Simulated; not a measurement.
# GaBHCl (triplet): r2SCAN0, wB97X-V over a scan of the distance Ga2–Cl3, cc-pVDZ

How well do these functionals follow the top wave-function level for GaBHCl (triplet) over a scan of the distance Ga2–Cl3?

Method: cc-pVDZ, all electrons in the functionals; program: unnamed code, Gaussian basis.

The runs, in order: r2SCAN0, wB97X-V, at 1.682 Å; 1.919 Å; 2.110 Å; 2.287 Å; 2.620 Å; 2.947 Å; 3.369 Å; 3.822 Å; 4.637 Å; 5.582 Å; 7.230 Å (not every functional at every point).

40 further runs of the same task are left out: 1 for a known fault of the program, 34 that didn't finish, 5 set aside as unsound or not needed.

## 1. The system

The geometry derives from a PBE0/def2-TZVP stationary point (not a proven minimum). One bond is set to the value named and the two fragments are kept rigid. No spin-orbit coupling is included. The filled d shell of Ga may be among the frozen orbitals whatever the setting's name suggests; the logs give the count.

4 atoms, charge 0, spin multiplicity 3.

Atoms are counted from 1 here; the program's logs count them from 0.

Bond lengths: B1–Ga2 1.909 Å, B1–H4 1.183 Å, Ga2–Cl3 2.110 Å. Angles: Ga2–B1–H4 148.6°, B1–Ga2–Cl3 161.5°.

No dispersion term is added; wB97X-V holds VV10 nonlocal correlation.

The geometry shown and the zero of energy belong to the point 2.110 Å. The yardstick, UCCSDT(Q), and other wave-function levels (R restricted, U unrestricted, valence and pair active spaces) come from earlier runs.

## 2. r2SCAN0, 1.682 Å

in.yaml reads:

```yaml
crystal:
  periodic: [false, false, false]
  atoms:
    - {symbol: B, position_ang: [0.000000, -0.354325, 2.167341]}
    - {symbol: Ga, position_ang: [0.000000, 0.086630, 0.310401]}
    - {symbol: Cl, position_ang: [0.000000, -0.062669, -1.364960]}
    - {symbol: H, position_ang: [0.000000, 0.012216, 3.292528]}
basis:
  gaussian: {orbitals: cc-pVDZ}
magnetization: {spin_polarized: true, initial_magnetization: 2}
hamiltonian: {xc: {name: r2SCAN0}}
```

On the command line:

```
dft run in.yaml --threads 1 --pin off --events-out ev --progress --plain --max-ram 2393MiB
```

Log:

```text
Functional definition: r2SCAN0
  name "r2SCAN0"
  cite "Bursch, Neugebauer, Ehlert & Grimme, J. Chem. Phys. 156, 134105 (2022) doi:10.1063/5.0086040"
  cite "Furness, Kaplan, Ning, Perdew & Sun, J. Phys. Chem. Lett. 11, 8208 (2020) doi:10.1021/acs.jpclett.0c02405"
  cite "Furness, Kaplan, Ning, Perdew & Sun, J. Phys. Chem. Lett. 11, 9248 (2020) doi:10.1021/acs.jpclett.0c03077"
  parent r2scan
  parameter a = 0.25
  parameter k0 = 0.174
  parameter k1 = 0.065
  parameter a1 = 4.9479
  exchange = (1 - a)*r2scan_x(k0 = k0, k1 = k1, a1 = a1) + a*exact_x
  correlation = r2scan_c
699 factors; integrals over basis functions are off by at most 1.3e-3 eV
mean field evaluation 1: about -65583.1197 eV, gradient 1.6e1 eV
mean field evaluation 2: about -65582.3414 eV, gradient 1.7e1 eV
mean field evaluation 4: about -65585.0944 eV, gradient 6.9e-1 eV
mean field evaluation 8: about -65585.1606 eV, gradient 1.0e-1 eV
mean field evaluation 16: about -65585.1607 eV, gradient 3.1e-4 eV
mean field -65585.16073506 eV, -2410.2102017950 hartree, gradient 8.0e-5 eV, S^2 2.012053; 0 other end points of the search recorded, 0 dependent functions left out
reference -65585.16074494 eV, -2410.2102021578 hartree; 28, 26 occupied and 36, 38 virtual orbitals, 699 factors
Total energy: -65585.16074494 eV, -2410.2102021578 hartree
```

It took 6.5 s on 1 thread of AMD EPYC 7R43, shared host.

From the report: ⟨S²⟩ of the determinant 2.012 (pure triplet: 2.00).

## 3. r2SCAN0, 1.919 Å

in.yaml reads:

```yaml
crystal:
  periodic: [false, false, false]
  atoms:
    - {symbol: B, position_ang: [0.000000, -0.347950, 2.238876]}
    - {symbol: Ga, position_ang: [0.000000, 0.093005, 0.381936]}
    - {symbol: Cl, position_ang: [0.000000, -0.077331, -1.529489]}
    - {symbol: H, position_ang: [0.000000, 0.018591, 3.364063]}
basis:
  gaussian: {orbitals: cc-pVDZ}
magnetization: {spin_polarized: true, initial_magnetization: 2}
hamiltonian: {xc: {name: r2SCAN0}}
```

Same command.

Log, shortened:

```text
Functional definition: r2SCAN0
  name "r2SCAN0"
  cite "Bursch, Neugebauer, Ehlert & Grimme, J. Chem. Phys. 156, 134105 (2022) doi:10.1063/5.0086040"
  cite "Furness, Kaplan, Ning, Perdew & Sun, J. Phys. Chem. Lett. 11, 8208 (2020) doi:10.1021/acs.jpclett.0c02405"
  cite "Furness, Kaplan, Ning, Perdew & Sun, J. Phys. Chem. Lett. 11, 9248 (2020) doi:10.1021/acs.jpclett.0c03077"
  parent r2scan
[...]
700 factors; integrals over basis functions are off by at most 6.0e-4 eV
[...]
mean field -65588.01653307 eV, -2410.3151504358 hartree, gradient 6.7e-5 eV, S^2 2.012726; 0 other end points of the search recorded, 0 dependent functions left out
reference -65588.01654281 eV, -2410.3151507938 hartree; 28, 26 occupied and 36, 38 virtual orbitals, 700 factors
Total energy: -65588.01654281 eV, -2410.3151507938 hartree
```

Run time: 7 s. Hardware: 1 thread of AMD EPYC 7R43, shared host.

From the report: ⟨S²⟩ of the determinant 2.013 (pure triplet: 2.00).

## 4. r2SCAN0, 2.110 Å

in.yaml reads:

```yaml
crystal:
  periodic: [false, false, false]
  atoms:
    - {symbol: B, position_ang: [0.000000, -0.342826, 2.296381]}
    - {symbol: Ga, position_ang: [0.000000, 0.098129, 0.439441]}
    - {symbol: Cl, position_ang: [0.000000, -0.089117, -1.661752]}
    - {symbol: H, position_ang: [0.000000, 0.023715, 3.421568]}
basis:
  gaussian: {orbitals: cc-pVDZ}
magnetization: {spin_polarized: true, initial_magnetization: 2}
hamiltonian: {xc: {name: r2SCAN0}}
```

The command is unchanged.

Log, shortened:

```text
Functional definition: r2SCAN0
  name "r2SCAN0"
  cite "Bursch, Neugebauer, Ehlert & Grimme, J. Chem. Phys. 156, 134105 (2022) doi:10.1063/5.0086040"
  cite "Furness, Kaplan, Ning, Perdew & Sun, J. Phys. Chem. Lett. 11, 8208 (2020) doi:10.1021/acs.jpclett.0c02405"
  cite "Furness, Kaplan, Ning, Perdew & Sun, J. Phys. Chem. Lett. 11, 9248 (2020) doi:10.1021/acs.jpclett.0c03077"
  parent r2scan
[...]
697 factors; integrals over basis functions are off by at most 6.3e-4 eV
[...]
mean field -65588.48421611 eV, -2410.3323374708 hartree, gradient 8.3e-5 eV, S^2 2.013310; 0 other end points of the search recorded, 0 dependent functions left out
reference -65588.48422577 eV, -2410.3323378256 hartree; 28, 26 occupied and 36, 38 virtual orbitals, 697 factors
Total energy: -65588.48422577 eV, -2410.3323378256 hartree
```

Run time: 7.5 s. Hardware: 1 thread of AMD EPYC 7R43, shared host.

From the report: ⟨S²⟩ of the determinant 2.013 (pure triplet: 2.00).

## 5. r2SCAN0, 2.287 Å

in.yaml reads:

```yaml
crystal:
  periodic: [false, false, false]
  atoms:
    - {symbol: B, position_ang: [0.000000, -0.338052, 2.349951]}
    - {symbol: Ga, position_ang: [0.000000, 0.102903, 0.493011]}
    - {symbol: Cl, position_ang: [0.000000, -0.100097, -1.784962]}
    - {symbol: H, position_ang: [0.000000, 0.028489, 3.475138]}
basis:
  gaussian: {orbitals: cc-pVDZ}
magnetization: {spin_polarized: true, initial_magnetization: 2}
hamiltonian: {xc: {name: r2SCAN0}}
```

Launched as before.

Log, shortened:

```text
Functional definition: r2SCAN0
  name "r2SCAN0"
  cite "Bursch, Neugebauer, Ehlert & Grimme, J. Chem. Phys. 156, 134105 (2022) doi:10.1063/5.0086040"
  cite "Furness, Kaplan, Ning, Perdew & Sun, J. Phys. Chem. Lett. 11, 8208 (2020) doi:10.1021/acs.jpclett.0c02405"
  cite "Furness, Kaplan, Ning, Perdew & Sun, J. Phys. Chem. Lett. 11, 9248 (2020) doi:10.1021/acs.jpclett.0c03077"
  parent r2scan
[...]
695 factors; integrals over basis functions are off by at most 6.6e-4 eV
[...]
mean field -65588.30389223 eV, -2410.3257106901 hartree, gradient 3.6e-5 eV, S^2 2.013880; 0 other end points of the search recorded, 0 dependent functions left out
reference -65588.30390182 eV, -2410.3257110429 hartree; 28, 26 occupied and 36, 38 virtual orbitals, 695 factors
Total energy: -65588.30390182 eV, -2410.3257110429 hartree
```

Wall time 7 s (1 thread of AMD EPYC 7R43, shared host).

From the report: ⟨S²⟩ of the determinant 2.014 (pure triplet: 2.00).

From 2.110 Å: +0.180 eV.

## 6. r2SCAN0, 2.620 Å

in.yaml reads:

```yaml
crystal:
  periodic: [false, false, false]
  atoms:
    - {symbol: B, position_ang: [0.000000, -0.253973, 1.299588]}
    - {symbol: Ga, position_ang: [0.000000, 0.186982, -0.557352]}
    - {symbol: Cl, position_ang: [0.000000, -0.045576, -3.167011]}
    - {symbol: H, position_ang: [0.000000, 0.112568, 2.424775]}
basis:
  gaussian: {orbitals: cc-pVDZ}
magnetization: {spin_polarized: true, initial_magnetization: 2}
hamiltonian: {xc: {name: r2SCAN0}}
```

Same command.

Log, shortened:

```text
Functional definition: r2SCAN0
  name "r2SCAN0"
  cite "Bursch, Neugebauer, Ehlert & Grimme, J. Chem. Phys. 156, 134105 (2022) doi:10.1063/5.0086040"
  cite "Furness, Kaplan, Ning, Perdew & Sun, J. Phys. Chem. Lett. 11, 8208 (2020) doi:10.1021/acs.jpclett.0c02405"
  cite "Furness, Kaplan, Ning, Perdew & Sun, J. Phys. Chem. Lett. 11, 9248 (2020) doi:10.1021/acs.jpclett.0c03077"
  parent r2scan
[...]
695 factors; integrals over basis functions are off by at most 6.9e-4 eV
[...]
mean field -65587.41597507 eV, -2410.2930803366 hartree, gradient 5.8e-5 eV, S^2 2.014981; 0 other end points of the search recorded, 0 dependent functions left out
reference -65587.41598470 eV, -2410.2930806905 hartree; 28, 26 occupied and 36, 38 virtual orbitals, 695 factors
Total energy: -65587.41598470 eV, -2410.2930806905 hartree
```

Wall time 7.5 s (1 thread of AMD EPYC 7R43, shared host).

From the report: ⟨S²⟩ of the determinant 2.015 (pure triplet: 2.00).

From 2.110 Å: +1.068 eV.

## 7. r2SCAN0, 2.947 Å

in.yaml reads:

```yaml
crystal:
  periodic: [false, false, false]
  atoms:
    - {symbol: B, position_ang: [0.000000, -0.246717, 1.381015]}
    - {symbol: Ga, position_ang: [0.000000, 0.194238, -0.475925]}
    - {symbol: Cl, position_ang: [0.000000, -0.067345, -3.411293]}
    - {symbol: H, position_ang: [0.000000, 0.119824, 2.506202]}
basis:
  gaussian: {orbitals: cc-pVDZ}
magnetization: {spin_polarized: true, initial_magnetization: 2}
hamiltonian: {xc: {name: r2SCAN0}}
```

Same command.

Log, shortened:

```text
Functional definition: r2SCAN0
  name "r2SCAN0"
  cite "Bursch, Neugebauer, Ehlert & Grimme, J. Chem. Phys. 156, 134105 (2022) doi:10.1063/5.0086040"
  cite "Furness, Kaplan, Ning, Perdew & Sun, J. Phys. Chem. Lett. 11, 8208 (2020) doi:10.1021/acs.jpclett.0c02405"
  cite "Furness, Kaplan, Ning, Perdew & Sun, J. Phys. Chem. Lett. 11, 9248 (2020) doi:10.1021/acs.jpclett.0c03077"
  parent r2scan
[...]
695 factors; integrals over basis functions are off by at most 7.0e-4 eV
[...]
mean field -65586.47071639 eV, -2410.2583427209 hartree, gradient 3.0e-5 eV, S^2 2.017969; 3 other end points of the search recorded, 0 dependent functions left out
reference -65586.47072614 eV, -2410.2583430790 hartree; 28, 26 occupied and 36, 38 virtual orbitals, 695 factors
Total energy: -65586.47072614 eV, -2410.2583430790 hartree
```

Run time: 12 s. Hardware: 1 thread of AMD EPYC 7R43, shared host.

From the report: ⟨S²⟩ of the determinant 2.018 (pure triplet: 2.00).

From 2.110 Å: +2.013 eV.

## 8. r2SCAN0, 3.369 Å

in.yaml reads:

```yaml
crystal:
  periodic: [false, false, false]
  atoms:
    - {symbol: B, position_ang: [0.000000, -0.237353, 1.486099]}
    - {symbol: Ga, position_ang: [0.000000, 0.203602, -0.370841]}
    - {symbol: Cl, position_ang: [0.000000, -0.095438, -3.726543]}
    - {symbol: H, position_ang: [0.000000, 0.129188, 2.611286]}
basis:
  gaussian: {orbitals: cc-pVDZ}
magnetization: {spin_polarized: true, initial_magnetization: 2}
hamiltonian: {xc: {name: r2SCAN0}}
```

Same command.

Log, shortened:

```text
Functional definition: r2SCAN0
  name "r2SCAN0"
  cite "Bursch, Neugebauer, Ehlert & Grimme, J. Chem. Phys. 156, 134105 (2022) doi:10.1063/5.0086040"
  cite "Furness, Kaplan, Ning, Perdew & Sun, J. Phys. Chem. Lett. 11, 8208 (2020) doi:10.1021/acs.jpclett.0c02405"
  cite "Furness, Kaplan, Ning, Perdew & Sun, J. Phys. Chem. Lett. 11, 9248 (2020) doi:10.1021/acs.jpclett.0c03077"
  parent r2scan
[...]
695 factors; integrals over basis functions are off by at most 7.0e-4 eV
[...]
mean field -65585.55218107 eV, -2410.2245871705 hartree, gradient 5.0e-6 eV, S^2 2.185828; 4 other end points of the search recorded, 0 dependent functions left out
reference -65585.55219086 eV, -2410.2245875303 hartree; 28, 26 occupied and 36, 38 virtual orbitals, 695 factors
Total energy: -65585.55219086 eV, -2410.2245875303 hartree
```

Wall time 12 s (1 thread of AMD EPYC 7R43, shared host).

From the report: ⟨S²⟩ of the determinant 2.186 (pure triplet: 2.00).

From 2.110 Å: +2.932 eV.

## 9. r2SCAN0, 3.822 Å

in.yaml reads:

```yaml
crystal:
  periodic: [false, false, false]
  atoms:
    - {symbol: B, position_ang: [0.000000, -0.227300, 1.598902]}
    - {symbol: Ga, position_ang: [0.000000, 0.213655, -0.258038]}
    - {symbol: Cl, position_ang: [0.000000, -0.125595, -4.064952]}
    - {symbol: H, position_ang: [0.000000, 0.139241, 2.724089]}
basis:
  gaussian: {orbitals: cc-pVDZ}
magnetization: {spin_polarized: true, initial_magnetization: 2}
hamiltonian: {xc: {name: r2SCAN0}}
```

The command is unchanged.

Log, shortened:

```text
Functional definition: r2SCAN0
  name "r2SCAN0"
  cite "Bursch, Neugebauer, Ehlert & Grimme, J. Chem. Phys. 156, 134105 (2022) doi:10.1063/5.0086040"
  cite "Furness, Kaplan, Ning, Perdew & Sun, J. Phys. Chem. Lett. 11, 8208 (2020) doi:10.1021/acs.jpclett.0c02405"
  cite "Furness, Kaplan, Ning, Perdew & Sun, J. Phys. Chem. Lett. 11, 9248 (2020) doi:10.1021/acs.jpclett.0c03077"
  parent r2scan
[...]
695 factors; integrals over basis functions are off by at most 7.1e-4 eV
[...]
mean field -65585.02534250 eV, -2410.2052262100 hartree, gradient 3.0e-6 eV, S^2 2.367731; 14 other end points of the search recorded, 0 dependent functions left out
reference -65585.02535234 eV, -2410.2052265715 hartree; 28, 26 occupied and 36, 38 virtual orbitals, 695 factors
Total energy: -65585.02535234 eV, -2410.2052265715 hartree
```

Wall time 65 s (1 thread of AMD EPYC 7R43, shared host).

From the report: ⟨S²⟩ of the determinant 2.368 (pure triplet: 2.00).

From 2.110 Å: +3.459 eV.

## 10. r2SCAN0, 4.637 Å

in.yaml reads:

```yaml
crystal:
  periodic: [false, false, false]
  atoms:
    - {symbol: B, position_ang: [0.000000, -0.209215, 1.801847]}
    - {symbol: Ga, position_ang: [0.000000, 0.231740, -0.055093]}
    - {symbol: Cl, position_ang: [0.000000, -0.179851, -4.673789]}
    - {symbol: H, position_ang: [0.000000, 0.157326, 2.927034]}
basis:
  gaussian: {orbitals: cc-pVDZ}
magnetization: {spin_polarized: true, initial_magnetization: 2}
hamiltonian: {xc: {name: r2SCAN0}}
```

Same command.

Log, shortened:

```text
Functional definition: r2SCAN0
  name "r2SCAN0"
  cite "Bursch, Neugebauer, Ehlert & Grimme, J. Chem. Phys. 156, 134105 (2022) doi:10.1063/5.0086040"
  cite "Furness, Kaplan, Ning, Perdew & Sun, J. Phys. Chem. Lett. 11, 8208 (2020) doi:10.1021/acs.jpclett.0c02405"
  cite "Furness, Kaplan, Ning, Perdew & Sun, J. Phys. Chem. Lett. 11, 9248 (2020) doi:10.1021/acs.jpclett.0c03077"
  parent r2scan
[...]
695 factors; integrals over basis functions are off by at most 7.1e-4 eV
[...]
mean field -65584.63801764 eV, -2410.1909922840 hartree, gradient 2.4e-6 eV, S^2 2.515626; 16 other end points of the search recorded, 0 dependent functions left out
reference -65584.63802782 eV, -2410.1909926581 hartree; 28, 26 occupied and 36, 38 virtual orbitals, 695 factors
Total energy: -65584.63802782 eV, -2410.1909926581 hartree
```

Wall time 1.8 min (1 thread of AMD EPYC 7R43, shared host).

From the report: ⟨S²⟩ of the determinant 2.516 (pure triplet: 2.00). The determinant is far from a pure spin state, so its energy mixes those of several spin states (harmless only where they are near-degenerate, as at dissociation).

From 2.110 Å: +3.846 eV.

## 11. r2SCAN0, 5.582 Å

in.yaml reads:

```yaml
crystal:
  periodic: [false, false, false]
  atoms:
    - {symbol: B, position_ang: [0.000000, -0.188245, 2.037165]}
    - {symbol: Ga, position_ang: [0.000000, 0.252710, 0.180225]}
    - {symbol: Cl, position_ang: [0.000000, -0.242761, -5.379742]}
    - {symbol: H, position_ang: [0.000000, 0.178296, 3.162352]}
basis:
  gaussian: {orbitals: cc-pVDZ}
magnetization: {spin_polarized: true, initial_magnetization: 2}
hamiltonian: {xc: {name: r2SCAN0}}
```

Same command.

Log, shortened:

```text
Functional definition: r2SCAN0
  name "r2SCAN0"
  cite "Bursch, Neugebauer, Ehlert & Grimme, J. Chem. Phys. 156, 134105 (2022) doi:10.1063/5.0086040"
  cite "Furness, Kaplan, Ning, Perdew & Sun, J. Phys. Chem. Lett. 11, 8208 (2020) doi:10.1021/acs.jpclett.0c02405"
  cite "Furness, Kaplan, Ning, Perdew & Sun, J. Phys. Chem. Lett. 11, 9248 (2020) doi:10.1021/acs.jpclett.0c03077"
  parent r2scan
[...]
695 factors; integrals over basis functions are off by at most 7.1e-4 eV
[...]
mean field -65584.52847211 eV, -2410.1869665600 hartree, gradient 8.8e-6 eV, S^2 2.902995; 14 other end points of the search recorded, 0 dependent functions left out
reference -65584.52848294 eV, -2410.1869669580 hartree; 28, 26 occupied and 36, 38 virtual orbitals, 695 factors
Total energy: -65584.52848294 eV, -2410.1869669580 hartree
```

It took 2.2 min on 1 thread of AMD EPYC 7R43, shared host.

From the report: ⟨S²⟩ of the determinant 2.903 (pure triplet: 2.00). The determinant is far from a pure spin state, so its energy mixes those of several spin states (harmless only where they are near-degenerate, as at dissociation).

From 2.110 Å: +3.956 eV.

## 12. wB97X-V, 1.682 Å

in.yaml reads:

```yaml
crystal:
  periodic: [false, false, false]
  atoms:
    - {symbol: B, position_ang: [0.000000, -0.354325, 2.167341]}
    - {symbol: Ga, position_ang: [0.000000, 0.086630, 0.310401]}
    - {symbol: Cl, position_ang: [0.000000, -0.062669, -1.364960]}
    - {symbol: H, position_ang: [0.000000, 0.012216, 3.292528]}
basis:
  gaussian: {orbitals: cc-pVDZ}
magnetization: {spin_polarized: true, initial_magnetization: 2}
hamiltonian: {xc: {name: wB97X-V}}
```

Launched as before.

Log, shortened:

```text
Functional definition: wB97X-V
  name "wB97X-V"
  cite "Mardirossian & Head-Gordon, Phys. Chem. Chem. Phys. 16, 9904 (2014) doi:10.1039/C3CP54374A"
  cite "Becke, J. Chem. Phys. 107, 8554 (1997) doi:10.1063/1.475007"
  cite "Vydrov & Van Voorhis, J. Chem. Phys. 133, 244103 (2010) doi:10.1063/1.3521275"
[...]
      + integral(e_c_pw_opposite_spin*poly(b97_u_opposite, cos0, cos1)) + vv10(b, c)
699 factors; integrals over basis functions are off by at most 1.3e-3 eV
184 factors; integrals over basis functions are off by at most 7.0e-6 eV
[...]
mean field -65580.21564895 eV, -2410.0284732322 hartree, gradient 5.8e-5 eV, S^2 2.005097; 0 other end points of the search recorded, 0 dependent functions left out
reference -65580.21564947 eV, -2410.0284732511 hartree; 28, 26 occupied and 36, 38 virtual orbitals, 699 factors
Total energy: -65580.21564947 eV, -2410.0284732511 hartree
```

Wall time 9.5 s (1 thread of AMD EPYC 7R43, shared host).

From the report: ⟨S²⟩ of the determinant 2.005 (pure triplet: 2.00).

## 13. wB97X-V, 1.919 Å

in.yaml reads:

```yaml
crystal:
  periodic: [false, false, false]
  atoms:
    - {symbol: B, position_ang: [0.000000, -0.347950, 2.238876]}
    - {symbol: Ga, position_ang: [0.000000, 0.093005, 0.381936]}
    - {symbol: Cl, position_ang: [0.000000, -0.077331, -1.529489]}
    - {symbol: H, position_ang: [0.000000, 0.018591, 3.364063]}
basis:
  gaussian: {orbitals: cc-pVDZ}
magnetization: {spin_polarized: true, initial_magnetization: 2}
hamiltonian: {xc: {name: wB97X-V}}
```

The command is unchanged.

Log, shortened:

```text
Functional definition: wB97X-V
  name "wB97X-V"
  cite "Mardirossian & Head-Gordon, Phys. Chem. Chem. Phys. 16, 9904 (2014) doi:10.1039/C3CP54374A"
  cite "Becke, J. Chem. Phys. 107, 8554 (1997) doi:10.1063/1.475007"
  cite "Vydrov & Van Voorhis, J. Chem. Phys. 133, 244103 (2010) doi:10.1063/1.3521275"
[...]
      + integral(e_c_pw_opposite_spin*poly(b97_u_opposite, cos0, cos1)) + vv10(b, c)
700 factors; integrals over basis functions are off by at most 6.0e-4 eV
184 factors; integrals over basis functions are off by at most 1.2e-5 eV
[...]
mean field -65583.11504385 eV, -2410.1350240294 hartree, gradient 3.6e-5 eV, S^2 2.005444; 0 other end points of the search recorded, 0 dependent functions left out
reference -65583.11504418 eV, -2410.1350240417 hartree; 28, 26 occupied and 36, 38 virtual orbitals, 700 factors
Total energy: -65583.11504418 eV, -2410.1350240417 hartree
```

Wall time 11 s (1 thread of AMD EPYC 7R43, shared host).

From the report: ⟨S²⟩ of the determinant 2.005 (pure triplet: 2.00).

## 14. wB97X-V, 2.110 Å

in.yaml reads:

```yaml
crystal:
  periodic: [false, false, false]
  atoms:
    - {symbol: B, position_ang: [0.000000, -0.342826, 2.296381]}
    - {symbol: Ga, position_ang: [0.000000, 0.098129, 0.439441]}
    - {symbol: Cl, position_ang: [0.000000, -0.089117, -1.661752]}
    - {symbol: H, position_ang: [0.000000, 0.023715, 3.421568]}
basis:
  gaussian: {orbitals: cc-pVDZ}
magnetization: {spin_polarized: true, initial_magnetization: 2}
hamiltonian: {xc: {name: wB97X-V}}
```

Launched as before.

Log, shortened:

```text
Functional definition: wB97X-V
  name "wB97X-V"
  cite "Mardirossian & Head-Gordon, Phys. Chem. Chem. Phys. 16, 9904 (2014) doi:10.1039/C3CP54374A"
  cite "Becke, J. Chem. Phys. 107, 8554 (1997) doi:10.1063/1.475007"
  cite "Vydrov & Van Voorhis, J. Chem. Phys. 133, 244103 (2010) doi:10.1063/1.3521275"
[...]
      + integral(e_c_pw_opposite_spin*poly(b97_u_opposite, cos0, cos1)) + vv10(b, c)
697 factors; integrals over basis functions are off by at most 6.3e-4 eV
186 factors; integrals over basis functions are off by at most 1.7e-5 eV
[...]
mean field -65583.59859633 eV, -2410.1527942554 hartree, gradient 5.6e-5 eV, S^2 2.005798; 0 other end points of the search recorded, 0 dependent functions left out
reference -65583.59859654 eV, -2410.1527942629 hartree; 28, 26 occupied and 36, 38 virtual orbitals, 697 factors
Total energy: -65583.59859654 eV, -2410.1527942629 hartree
```

It took 11 s on 1 thread of AMD EPYC 7R43, shared host.

From the report: ⟨S²⟩ of the determinant 2.006 (pure triplet: 2.00).

(Continued in part 2 of 2.)
